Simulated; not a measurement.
# YbY2C: from a guess to a relaxed structure, part 3 of 4

Where does this trial cell of YbY2C go when cell and atoms are let free?

DFT PBE, scalar-relativistic, plane waves, PAW. The steps go on from the part before.

**4. Spin check on a coarse mesh**

input.yaml reads:

```yaml
crystal:
  lattice:
    - [3.6182344178, 0.0, 0.0]
    - [-1.8091172089, 3.1334829227, 0.0]
    - [0.0, 0.0, 9.2451140017]
  atoms:
    - { symbol: Yb, position: [0.0, 0.0, 0.5], spin: 1.0 }
    - { symbol: "Y", position: [0.6666666667, 0.3333333333, 0.8546631971] }
    - { symbol: "Y", position: [0.3333333333, 0.6666666667, 0.1453368029] }
    - { symbol: C, position: [0.0, 0.0, 0.0] }
basis:
  ecutwfc: 420
kpoints:
  mp_grid: { grid: [6, 6, 2] }
hamiltonian:
  xc: pbe
scf:
  occupations: { method: gaussian, width: 0.1 }
  lower_state_search: "off"
output:
  forces: true
  stress: true
  eigenvalues: true
  populations: true
magnetization:
  spin_polarized: true
```

The run is started by

```
> dft run input.yaml --threads 1 --pin off --max-ram 2048MiB --backend cpu --events-out ev --progress --plain --runs-dir out
```

The program printed (excerpt; [...] marks lines left out):

```text
[...]
SCF converged after 27 iterations
Magnetization: 0.0000 μB (25.0000 up, 25.0000 down)
Absolute magnetization: 0.0001 μB (∫|ρ↑−ρ↓|, with the PAW one-centre terms)
Spin contamination: 0.0000 ħ² per cell (⟨S²⟩ above its minimum at these occupations)
[...]
       -0.158005       0.000000       0.000000
        0.000000      -0.158005       0.000000
        0.000000       0.000000       0.029702
  P = ⅓ Tr σ = -0.0954 GPa (-0.954 kbar)
--- Band table (eV; the first three rows and the last of 28) ---
[...]
--- Löwdin populations: 4 sites ---
  site symbol       q [e]    m [muB]
     0     Yb     24.3204    -0.0000
     1      Y     10.3656     0.0000
     2      Y     10.3656     0.0000
     3      C      4.7860    -0.0000
  spilling = 0.003249 (of n_electrons = 50.000000)
```

Run time: 17 s. Hardware: 1 thread of Arm Neoverse V2, shared host; peak memory 0.42 GiB.

Site by site:

```
atom  Löwdin electrons
 Yb1             24.32
  Y2             10.37
  Y3             10.37
  C4              4.79
```

The Löwdin counts miss 0.16 of the 50 electrons, which the atomic orbitals do not span, so they are no charges.

The same cell is solved with trial moments on Yb. The largest site moment that stays is 0.00 μB and the cell's total 0.00 μB. The workflow keeps spin only above 0.25 μB on a site, so the next run goes without spin.

**5. Final relaxation**

The end of the coarse run is made exact in the group found at a tolerance of 0.06 Å and reduced to its primitive cell.

input.yaml reads:

```yaml
crystal:
  lattice:
    - [3.6182344178, 0.0, 0.0]
    - [-1.8091172089, 3.1334829227, 0.0]
    - [0.0, 0.0, 9.2451140017]
  atoms:
    - { symbol: Yb, position: [0.0, 0.0, 0.5] }
    - { symbol: "Y", position: [0.6666666667, 0.3333333333, 0.8546631971] }
    - { symbol: "Y", position: [0.3333333333, 0.6666666667, 0.1453368029] }
    - { symbol: C, position: [0.0, 0.0, 0.0] }
basis:
  ecutwfc: 420
kpoints:
  mp_grid: { grid: [12, 12, 6] }
hamiltonian:
  xc: pbe
scf:
  occupations: { method: gaussian, width: 0.1 }
output:
  forces: true
  stress: true
  eigenvalues: true
relax:
  adjacent_minimum: "off"
  f_tol: 0.01
  max_steps: 80
  cell: { stress_tol: 0.05 }
```

The run is started by

```
> dft run input.yaml --threads 1 --pin off --max-ram 2048MiB --backend cpu --events-out ev --progress --plain --runs-dir out
```

The program printed:

```text
Warning: RAYON_NUM_THREADS=1 ignored (pool sized by the plan → 1); use --threads N
Engine: dft, aarch64-unknown-linux-gnu
Pseudopotentials: kind: paw
Pseudopotential: Yb, paw, valence charge 24, recommended cutoff 420 eV (normal), Yb.paw
Pseudopotential: Y, paw, valence charge 11, recommended cutoff 420 eV (normal), Y.paw
Pseudopotential: C, paw, valence charge 4, recommended cutoff 420 eV (normal), C.paw
Functional definition: PBE
  parameter kappa = 0.804
  parameter beta = 0.06672455060314922
  exchange = pbe_x(kappa = kappa, mu = beta*pi^2/3)
  correlation = pbe_c(beta = beta)
Crystal: 4 atoms, lattice volume = 104.818 Å³
Basis set: ecut = 420 eV, 2023 PW (Γ), exchange–correlation on 50×50×128 points (8 copies of the dense FFT grid, shifted against one another)
Bands: 30, of which v1, the nominal top of the filled ones, is band 25 counted from 1 (24 counted from 0)
Symmetry: 12 space group operations
Space group: P-3m1 (ITA 164), of the structure as read, at distance tolerance 4.7e-5 Å
k-points: 100 of 864
Non-local potential: Yb, projectors of the file, l = 0: 3, l = 1: 2, l = 2: 2, l = 3: 3
Non-local potential: Y, projectors of the file, l = 0: 3, l = 1: 2, l = 2: 2, l = 3: 1
Non-local potential: C, projectors of the file, l = 0: 2, l = 1: 2, l = 2: 1
PAW form: soft (Blöchl's): semilocal exchange-correlation on the pseudo side does not see the compensation charge
PAW one-centre angular grid: Yb, 590 points (default); XC on 64 Gauss nodes
PAW one-centre angular grid: Y, 590 points (default); XC on 64 Gauss nodes
PAW one-centre angular grid: C, 110 points (default); XC on 64 Gauss nodes
Initial density: superposition of atomic densities (neutral atoms: chi_scale 0, normalization atom), corrected by the library's trained network
Initial wavefunctions: pseudopotential atomic-orbital guess
Functional: x = pbe(κ = 0.804, μ = 0.2195149727645171), c = pbe(β = 0.06672455060314922)
SCF iter   1: F=—  HF=-21744.176083 eV  |F-HF|=—  |Δ(HF+E_count)|=         —  Δρ=9.55e-3  dr2=2.43e-1  ethr=1.77e-3  ⟨swp⟩=7.0  Hψ=13531  notcnv=0
preconditioner: auto → Kerker (q_TF=auto, 2.412 Å⁻¹)  [metal: Δε(μ)=0.016 eV  Ē_g=9.417 eV  σ=0.100 eV  W_gap=0.09  n_scr=24 (ndim 8)  ℏωp=22.4 eV  f_vac=0.000  D(μ)=3.77/eV (n_scr^D=36)]
SCF iter   2: F=—  HF=-21744.160682 eV  |F-HF|=—  |Δ(HF+E_count)|=   1.54e-2  Δρ=3.52e-3  dr2=6.58e-2  ethr=4.85e-4  ⟨swp⟩=1.4  Hψ=4071  notcnv=0  defer=1
SCF iter   3: F=—  HF=-21744.154116 eV  |F-HF|=—  |Δ(HF+E_count)|=   6.57e-3  Δρ=7.18e-4  dr2=3.54e-3  ethr=1.32e-4  ⟨swp⟩=1.8  Hψ=3787  notcnv=0  defer=1
SCF iter   4: F=—  HF=-21744.154216 eV  |F-HF|=—  |Δ(HF+E_count)|=   9.98e-5  Δρ=9.90e-4  dr2=1.08e-3  ethr=7.08e-6  ⟨swp⟩=1.9  Hψ=4473  notcnv=0  defer=1
SCF iter   5: F=—  HF=-21744.154216 eV  |F-HF|=—  |Δ(HF+E_count)|=   3.43e-7  Δρ=8.82e-4  dr2=1.19e-3  ethr=2.16e-6  ⟨swp⟩=2.0  Hψ=4365  notcnv=0  defer=1
SCF iter   6: F=—  HF=-21744.154173 eV  |F-HF|=—  |Δ(HF+E_count)|=   4.30e-5  Δρ=2.44e-4  dr2=1.27e-4  ethr=2.16e-6  ⟨swp⟩=1.0  Hψ=2970  notcnv=0  defer=1
SCF iter   7: F=—  HF=-21744.154165 eV  |F-HF|=—  |Δ(HF+E_count)|=   8.47e-6  Δρ=2.98e-5  dr2=1.20e-6  ethr=2.54e-7  ⟨swp⟩=1.8  Hψ=3653  notcnv=0  defer=1
SCF iter   8: F=—  HF=-21744.154173 eV  |F-HF|=—  |Δ(HF+E_count)|=   8.42e-6  Δρ=7.84e-6  dr2=1.11e-7  ethr=2.41e-9  ⟨swp⟩=2.1  Hψ=5322  notcnv=0  defer=1
SCF iter   9: F=-21744.154173 eV  HF=-21744.154173 eV  |F-HF|=2.48e-8  |Δ(HF+E_count)|=  9.39e-10  Δρ=4.34e-6  dr2=2.38e-8  ethr=2.00e-10  ⟨swp⟩=8.2  Hψ=15835  notcnv=0
SCF 1 converged in 9 iterations: F = -21744.154173 eV  dr2 = 2.38e-8
relax step   1: F+E_penalty+E_count = -21744.15417311 eV  Δ(F+E_penalty+E_count) = +0.000e0 eV  max|allowed force component| = 4.794e-2 eV/Å  Δτ_max = 0.0000 Å  P = -0.142 GPa  Ω = 104.818 Å³  (9 SCF iters, dr2 threshold 1.00e-7 eV, accepted)
Crystal: 4 atoms, lattice volume = 104.614 Å³
Initial density: handed on by an earlier stage of this run
Initial wavefunctions: those handed on with the density
iter 1 solved again at ethr=5.98e-5 eV; its pass at ethr=3.10e-3 eV (dr2=2.99e-2 eV) is discarded
SCF iter   1: F=—  HF=-21744.154148 eV  |F-HF|=—  |Δ(HF+E_count)|=         —  Δρ=2.33e-3  dr2=2.92e-2  ethr=5.98e-5  ⟨swp⟩=1.0  Hψ=14395  notcnv=0
preconditioner: auto → Kerker (q_TF=auto, 2.412 Å⁻¹)  [metal: Δε(μ)=0.009 eV  Ē_g=11.565 eV  σ=0.100 eV  W_gap=0.05  n_scr=24 (ndim 8)  ℏωp=24.1 eV  f_vac=0.000  D(μ)=4.52/eV (n_scr^D=38)]
SCF iter   2: F=—  HF=-21744.152729 eV  |F-HF|=—  |Δ(HF+E_count)|=   1.42e-3  Δρ=1.40e-3  dr2=1.16e-2  ethr=5.84e-5  ⟨swp⟩=1.0  Hψ=3000  notcnv=0
SCF iter   3: F=—  HF=-21744.151901 eV  |F-HF|=—  |Δ(HF+E_count)|=   8.28e-4  Δρ=3.42e-4  dr2=4.64e-4  ethr=2.31e-5  ⟨swp⟩=1.0  Hψ=3025  notcnv=0
SCF iter   4: F=—  HF=-21744.151843 eV  |F-HF|=—  |Δ(HF+E_count)|=   5.86e-5  Δρ=1.55e-4  dr2=6.16e-5  ethr=9.28e-7  ⟨swp⟩=2.1  Hψ=5102  notcnv=0
SCF iter   5: F=—  HF=-21744.151841 eV  |F-HF|=—  |Δ(HF+E_count)|=   2.13e-6  Δρ=4.72e-5  dr2=3.93e-6  ethr=1.23e-7  ⟨swp⟩=2.1  Hψ=4705  notcnv=0
SCF iter   6: F=—  HF=-21744.151840 eV  |F-HF|=—  |Δ(HF+E_count)|=   2.26e-7  Δρ=1.72e-5  dr2=5.21e-7  ethr=7.86e-9  ⟨swp⟩=2.4  Hψ=5020  notcnv=0
SCF iter   7: F=-21744.151840 eV  HF=-21744.151840 eV  |F-HF|=1.72e-8  |Δ(HF+E_count)|=   6.69e-8  Δρ=4.63e-6  dr2=2.01e-8  ethr=2.87e-10  ⟨swp⟩=8.4  Hψ=18551  notcnv=0
SCF 2 converged in 7 iterations: F = -21744.151840 eV  dr2 = 2.01e-8
relax step   2: F+E_penalty+E_count = -21744.15184024 eV  Δ(F+E_penalty+E_count) = +2.333e-3 eV  max|allowed force component| = 1.927e-1 eV/Å  Δτ_max = 0.0133 Å  P = +0.341 GPa  Ω = 104.614 Å³  energy of the carried Pulay correction = +7.913e-5 eV  (7 SCF iters, dr2 threshold 1.44e-7 eV, rejected (line search))
Crystal: 4 atoms, lattice volume = 104.725 Å³
iter 1 solved again at ethr=3.23e-5 eV; its pass at ethr=3.10e-3 eV (dr2=1.61e-2 eV) is discarded
SCF iter   1: F=—  HF=-21744.155737 eV  |F-HF|=—  |Δ(HF+E_count)|=         —  Δρ=1.60e-3  dr2=1.54e-2  ethr=3.23e-5  ⟨swp⟩=1.0  Hψ=14209  notcnv=0
preconditioner: auto → Kerker (q_TF=auto, 2.412 Å⁻¹)  [metal: Δε(μ)=0.005 eV  Ē_g=2.887 eV  σ=0.100 eV  W_gap=0.03  n_scr=24 (ndim 8)  ℏωp=18.5 eV  f_vac=0.000  D(μ)=4.12/eV (n_scr^D=36)]
SCF iter   2: F=—  HF=-21744.154901 eV  |F-HF|=—  |Δ(HF+E_count)|=   8.35e-4  Δρ=9.11e-4  dr2=6.12e-3  ethr=3.08e-5  ⟨swp⟩=1.0  Hψ=3000  notcnv=0
SCF iter   3: F=—  HF=-21744.154416 eV  |F-HF|=—  |Δ(HF+E_count)|=   4.86e-4  Δρ=2.53e-4  dr2=2.45e-4  ethr=1.22e-5  ⟨swp⟩=1.1  Hψ=3038  notcnv=0
SCF iter   4: F=—  HF=-21744.154379 eV  |F-HF|=—  |Δ(HF+E_count)|=   3.65e-5  Δρ=9.50e-5  dr2=2.31e-5  ethr=4.89e-7  ⟨swp⟩=2.0  Hψ=5045  notcnv=0
SCF iter   5: F=—  HF=-21744.154384 eV  |F-HF|=—  |Δ(HF+E_count)|=   5.14e-6  Δρ=4.23e-5  dr2=2.97e-6  ethr=4.62e-8  ⟨swp⟩=2.0  Hψ=4805  notcnv=0
SCF iter   6: F=—  HF=-21744.154384 eV  |F-HF|=—  |Δ(HF+E_count)|=   7.29e-7  Δρ=1.12e-5  dr2=1.74e-7  ethr=5.94e-9  ⟨swp⟩=1.9  Hψ=3950  notcnv=0
SCF iter   7: F=—  HF=-21744.154384 eV  |F-HF|=—  |Δ(HF+E_count)|=   1.65e-8  Δρ=1.96e-6  dr2=8.07e-9  ethr=3.48e-10  ⟨swp⟩=2.1  Hψ=4989  notcnv=0
SCF iter   8: F=—  HF=-21744.154384 eV  |F-HF|=—  |Δ(HF+E_count)|=   2.62e-9  Δρ=1.12e-6  dr2=1.70e-9  ethr=1.61e-11  ⟨swp⟩=2.0  Hψ=5353  notcnv=0
SCF iter   9: F=—  HF=-21744.154384 eV  |F-HF|=—  |Δ(HF+E_count)|=  2.22e-10  Δρ=4.43e-7  dr2=1.90e-10  ethr=3.40e-12  ⟨swp⟩=2.0  Hψ=5437  notcnv=0
SCF iter  10: F=—  HF=-21744.154384 eV  |F-HF|=—  |Δ(HF+E_count)|=  1.82e-11  Δρ=2.04e-7  dr2=5.54e-11  ethr=1.00e-12  ⟨swp⟩=6.4  Hψ=15905  notcnv=0
SCF iter  11: F=-21744.154384 eV  HF=-21744.154384 eV  |F-HF|=3.64e-12  |Δ(HF+E_count)|=  1.82e-11  Δρ=4.66e-8  dr2=3.16e-12  ethr=1.00e-12  ⟨swp⟩=5.0  Hψ=12948  notcnv=0
SCF 3 converged in 11 iterations: F = -21744.154384 eV  dr2 = 3.16e-12
relax step   3: F+E_penalty+E_count = -21744.15438365 eV  Δ(F+E_penalty+E_count) = -2.105e-4 eV  max|allowed force component| = 2.593e-4 eV/Å  Δτ_max = 0.0025 Å  P = -0.021 GPa  Ω = 104.725 Å³  energy of the carried Pulay correction = +3.600e-5 eV  (11 SCF iters, accepted)
Initial wavefunctions: pseudopotential atomic-orbital guess (no wavefunctions were taken with the density)
iter 1 solved again at ethr=1.59e-7 eV; its pass at ethr=3.10e-3 eV (dr2=7.93e-5 eV) is discarded
SCF iter   1: F=—  HF=-21744.154332 eV  |F-HF|=—  |Δ(HF+E_count)|=         —  Δρ=3.05e-6  dr2=4.83e-9  ethr=1.59e-7  ⟨swp⟩=4.1  Hψ=24018  notcnv=0
eigensolver tolerance schedule: the retry pair's looser diagonalisation over-reported the residual by 16416.74 of it (diagonalisation noise at 5.23 of the residual, at the tolerance the schedule requests for it); recorded, not acted on — ethr = c·dr2/N_el stays at c = 1.0e-1
preconditioner: auto → Kerker (q_TF=auto, 2.412 Å⁻¹)  [metal: Δε(μ)=0.015 eV  Ē_g=2.891 eV  σ=0.100 eV  W_gap=0.08  n_scr=24 (ndim 8)  ℏωp=18.5 eV  f_vac=0.000  D(μ)=4.23/eV (n_scr^D=36)]
SCF iter   2: F=—  HF=-21744.154343 eV  |F-HF|=—  |Δ(HF+E_count)|=   1.14e-5  Δρ=2.48e-6  dr2=5.22e-9  ethr=9.66e-12  ⟨swp⟩=4.0  Hψ=9983  notcnv=0
SCF iter   3: F=—  HF=-21744.154343 eV  |F-HF|=—  |Δ(HF+E_count)|=  6.91e-11  Δρ=1.00e-6  dr2=7.62e-10  ethr=9.66e-12  ⟨swp⟩=1.0  Hψ=3000  notcnv=0
SCF iter   4: F=—  HF=-21744.154343 eV  |F-HF|=—  |Δ(HF+E_count)|=  9.09e-11  Δρ=2.14e-7  dr2=4.44e-11  ethr=1.52e-12  ⟨swp⟩=2.3  Hψ=4510  notcnv=0
iter 5 did not close the SCF: its close was put off for the readings that it lacked (scf_convergence_deferred on its scf_iter line)
SCF iter   5: F=-21744.154343 eV  HF=-21744.154343 eV  |F-HF|=3.64e-12  |Δ(HF+E_count)|=  3.64e-12  Δρ=2.92e-8  dr2=9.13e-13  ethr=1.00e-12  ⟨swp⟩=1.0  Hψ=3003  notcnv=0
iter 6 did not close the SCF: its close was put off for the readings that it lacked (scf_convergence_deferred on its scf_iter line)
SCF iter   6: F=-21744.154343 eV  HF=-21744.154343 eV  |F-HF|=3.64e-12  |Δ(HF+E_count)|=  3.64e-12  Δρ=1.41e-8  dr2=1.44e-13  ethr=1.00e-12  ⟨swp⟩=1.0  Hψ=3000  notcnv=0
iter 7 did not close the SCF: its close was put off for the readings that it lacked (scf_convergence_deferred on its scf_iter line)
SCF iter   7: F=-21744.154343 eV  HF=-21744.154343 eV  |F-HF|=3.64e-12  |Δ(HF+E_count)|=  3.64e-12  Δρ=5.77e-9  dr2=3.51e-14  ethr=1.00e-12  ⟨swp⟩=1.0  Hψ=3000  notcnv=0
iter 8 did not close the SCF: its close was put off for the readings that it lacked (scf_convergence_deferred on its scf_iter line)
SCF iter   8: F=-21744.154343 eV  HF=-21744.154343 eV  |F-HF|=3.64e-12  |Δ(HF+E_count)|=    0.00e0  Δρ=2.00e-9  dr2=5.38e-15  ethr=1.00e-12  ⟨swp⟩=1.0  Hψ=3000  notcnv=0
SCF iter   9: F=-21744.154343 eV  HF=-21744.154343 eV  |F-HF|=0.00e0  |Δ(HF+E_count)|=    0.00e0  Δρ=1.37e-9  dr2=1.93e-15  ethr=1.00e-12  ⟨swp⟩=2.9  Hψ=9581  notcnv=0
SCF 4 converged in 9 iterations: F = -21744.154343 eV  dr2 = 1.93e-15
relax step   4: F+E_penalty+E_count = -21744.15434299 eV  Δ(F+E_penalty+E_count) = +4.066e-5 eV  max|allowed force component| = 2.579e-4 eV/Å  Δτ_max = 0.0000 Å  P = -0.021 GPa  Ω = 104.725 Å³  stress off target by 2.66e-2 GPa  SCF on the basis re-selected at this cell (its energy is not comparable with the rows above)  (9 SCF iters)
basis re-selected at this cell: Δ(F+E_penalty+E_count) = +4.066e-5 eV, ΔP = -0.000 GPa vs the last step (what re-selecting the basis moved, of the pressure what is left beyond the Pulay correction that the steps carried, after the strain that the cell walked since its last selection, with what the two solves' SCF thresholds leave and, on support functions, any second-order correction that the steps lacked; it is no measure of the basis error at this ecutwfc). This SCF's stress stands 2.66e-2 GPa from its target on what of the cell is left free (relax.cell.stress_tol is 5.00e-2 GPa) and its largest allowed force component is 2.58e-4 eV/Å (relax.f_tol is 1.00e-2 eV/Å): within both
SCF converged after 9 iterations
Free energy (F): -21744.154343 eV
Harris-Foulkes:  -21744.154343 eV  (|F-HF|=0.00e0)
Internal energy: -21744.133181 eV  (E = F + TS)
E sigma→0 (E₀):  -21744.143762 eV
Entropy (-TS):   -0.021162 eV (-5.290 meV/atom)
Fermi energy:    9.969516 eV
--- Per-component energies (eV) ---
  E_band       = -219.743230
  E_kinetic    = 1051.576454
  E_local      = -8261.535934  (includes V_loc(G=0)·N_el)
  E_nonlocal   = 676.634620
  E_hartree    = 3485.342800
  E_xc         = -558.214829
  E_vxc        = -661.266933  (∫ρ·V_xc dr)
  E_paw        = -13103.351256  (= ΣΔE_a)
  E_vpaw       = 4.162952  (= ΣTr[D̂ρ^β])
  E_aug_tail   = 0.000015  (compensation charges beyond the density's cutoff)
  E_ewald      = -5034.585050
  E_smearing   = -0.021162  (= −TS)
  E_closure    = 0.000000  (closes the sum)
  Σ components = -21744.154343   (vs F -21744.154343, Δ=0.00e0)
--- Forces (eV/Å), atoms counted from 1 ---
  atom   1  Yb    -0.00000000     0.00000000     0.00000000
  atom   2  Y     -0.00000000     0.00000000     0.00025787
  atom   3  Y     -0.00000000    -0.00000000    -0.00025787
  atom   4  C      0.00000000     0.00000000     0.00000000
  max |Σ_I F_I| component: 1.85e-17 eV/Å
--- Stress (GPa, compression-positive) ---
       -0.026620      -0.000000       0.000000
        0.000000      -0.026620       0.000000
        0.000000       0.000000      -0.011050
  P = ⅓ Tr σ = -0.0214 GPa (-0.214 kbar)
--- Band table (eV; the first three rows and the last of 100) ---
  k-point 0: bands = ["-41.5722", "-32.0984", "-32.0321", "-13.9067", "-13.8136", "-13.8136", "-12.4219", "-11.9340", "-11.9340", "-11.9158", "-11.8703", "-11.8703", "0.7644", "5.9077", "6.2707", "8.5935", "8.5935", "9.3904", "9.5323", "9.6554", "9.6554", "9.6950", "9.7144", "9.7144", "9.7550", "9.9493", "12.1031", "12.1031", "12.1751", "13.0104"]
  k-point 1: bands = ["-41.5722", "-32.0984", "-32.0321", "-13.9069", "-13.8136", "-13.8136", "-12.4203", "-11.9340", "-11.9340", "-11.9171", "-11.8703", "-11.8703", "0.7668", "5.7689", "6.4539", "8.5932", "8.5932", "9.1615", "9.5269", "9.6551", "9.6551", "9.6754", "9.6950", "9.7141", "9.7141", "10.2852", "12.0865", "12.1155", "12.1155", "13.0435"]
  k-point 2: bands = ["-41.5722", "-32.0984", "-32.0321", "-13.9074", "-13.8136", "-13.8136", "-12.4172", "-11.9340", "-11.9340", "-11.9200", "-11.8703", "-11.8703", "0.7717", "5.6109", "6.7151", "8.5929", "8.5929", "8.8251", "9.5253", "9.6544", "9.6544", "9.6591", "9.6950", "9.7136", "9.7136", "10.7147", "11.8638", "12.1415", "12.1415", "13.1243"]
  k-point 99: bands = ["-41.5548", "-32.0176", "-32.0176", "-14.0422", "-14.0422", "-13.8503", "-12.3542", "-12.3024", "-12.3024", "-12.1331", "-11.9724", "-11.9724", "1.4312", "7.7656", "7.7656", "8.4679", "9.5469", "9.6023", "9.6023", "9.6642", "9.6642", "9.6656", "9.6943", "10.0995", "10.0995", "10.5926", "10.6947", "10.7134", "10.7134", "12.4428"]
--- Relaxed structure (3 steps of the walk, 2 accepted, 1 SCFs on fresh bases) ---
  F+E_penalty+E_count = -21744.15434299 eV   max|allowed force component| = 2.579e-4 eV/Å   (the final SCF, on the basis selected at the relaxed cell)
  cell:  # Å, volume = 104.7251 Å³
    - [3.6174878222809004, 0.0, 0.0]
    - [-1.8087439111404502, 3.132836351976106, -5.546399493946058e-34]
    - [0.0, -1.6364249266956255e-33, 9.24072152513192]
  atoms:
    - { symbol: Yb, position: [-2.8010443020476677e-37, -5.602088604095335e-37, 0.5000000000000001] }
    - { symbol: Y, position: [0.6666666666666667, 0.33333333333333337, 0.854937544388126] }
    - { symbol: Y, position: [0.33333333333333337, 0.6666666666666669, 0.1450624556118742] }
    - { symbol: C, position: [5.201939418088777e-37, 1.0403878836177553e-36, -8.043058733543795e-87] }
```

Run time: 69 s. Hardware: 1 thread of Arm Neoverse V2, shared host; peak memory 0.55 GiB.

Relaxation path:

| step | E - E(step 1) (eV/cell) | largest force component (eV/Å) | pressure (GPa) | volume (Å³) |
| --- | --- | --- | --- | --- |
| 1 | 0.0000 | 0.0479 | -0.14 | 104.82 |
| 2 | 0.0023 | 0.1927 | 0.34 | 104.61 |
| 3 | -0.0002 | 0.0003 | -0.02 | 104.73 |
| 4 | -0.0002 | 0.0003 | -0.02 | 104.73 |

Step 1 is the start. Step 4 repeats the geometry before it on a plane-wave basis chosen anew for that cell, so its energy need not be comparable with the rows above. Step 2 was tried and not accepted.

|  | before | after | change |
| --- | --- | --- | --- |
| a (Å) | 3.618 | 3.617 | 0.0 % |
| b (Å) | 3.618 | 3.617 | 0.0 % |
| c (Å) | 9.245 | 9.241 | 0.0 % |
| volume (Å³/atom) | 26.20 | 26.18 | -0.1 % |
| shortest distance (Å) | 2.484 | 2.482 | -0.1 % |
| space group (0.01 Å) | P-3m1 | P-3m1 | same |

The run keeps the 12 symmetry operations of the start, so it could not have lowered the symmetry.

**6. Changing settings: occupations.width 0.2**

input.yaml reads:

```yaml
crystal:
  lattice:
    - [3.6174878223, 0.0, 0.0]
    - [-1.8087439111, 3.132836352, 0.0]
    - [0.0, 0.0, 9.2407215251]
  atoms:
    - { symbol: Yb, position: [0.0, 0.0, 0.5] }
    - { symbol: "Y", position: [0.6666666667, 0.3333333333, 0.8549375444] }
    - { symbol: "Y", position: [0.3333333333, 0.6666666667, 0.1450624556] }
    - { symbol: C, position: [0.0, 0.0, 0.0] }
basis:
  ecutwfc: 420
kpoints:
  mp_grid: { grid: [12, 12, 6] }
hamiltonian:
  xc: pbe
scf:
  occupations: { method: gaussian, width: 0.2 }
output:
  forces: true
  eigenvalues: true
  stress: true
```

The run is started by

```
> dft run input.yaml --threads 1 --pin off --max-ram 2048MiB --backend cpu --events-out ev --progress --plain --runs-dir out
```

The program printed (excerpt; [...] marks lines left out):

```text
Warning: RAYON_NUM_THREADS=1 ignored (pool sized by the plan → 1); use --threads N
[...]
Pseudopotentials: kind: paw
Pseudopotential: Yb, paw, valence charge 24, recommended cutoff 420 eV (normal), Yb.paw
Pseudopotential: Y, paw, valence charge 11, recommended cutoff 420 eV (normal), Y.paw
Pseudopotential: C, paw, valence charge 4, recommended cutoff 420 eV (normal), C.paw
Functional definition: PBE
[...]
Crystal: 4 atoms, lattice volume = 104.725 Å³
[...]
--- Forces (eV/Å), atoms counted from 1 ---
  atom   1  Yb     0.00000000     0.00000000     0.00000000
  atom   2  Y      0.00000000    -0.00000000     0.01485743
  atom   3  Y     -0.00000000     0.00000000    -0.01485743
  atom   4  C      0.00000000    -0.00000000     0.00000000
[...]
--- Stress (GPa, compression-positive) ---
        0.097939       0.000000      -0.000000
        0.000000       0.097939       0.000000
       -0.000000       0.000000      -0.117060
  P = ⅓ Tr σ = 0.0263 GPa (0.263 kbar)
--- Band table (eV; the first three rows and the last of 100) ---
[...]
```

It took 17 s on 1 thread of Arm Neoverse V2, shared host; peak memory 0.51 GiB.

```
    run     ending        energy change  pressure (GPa)  gap (eV)  force (eV/Å)  cycles  time
 step 5  converged                    0             0.0      0.00          0.00       -  69 s
variant  converged  +0.9 meV/atom (σ→0)             0.0      0.00          0.01       9  17 s
```

Changing the smearing moves the energy by +0.9 meV/atom (σ→0 values).

(Continued in part 4 of 4.)
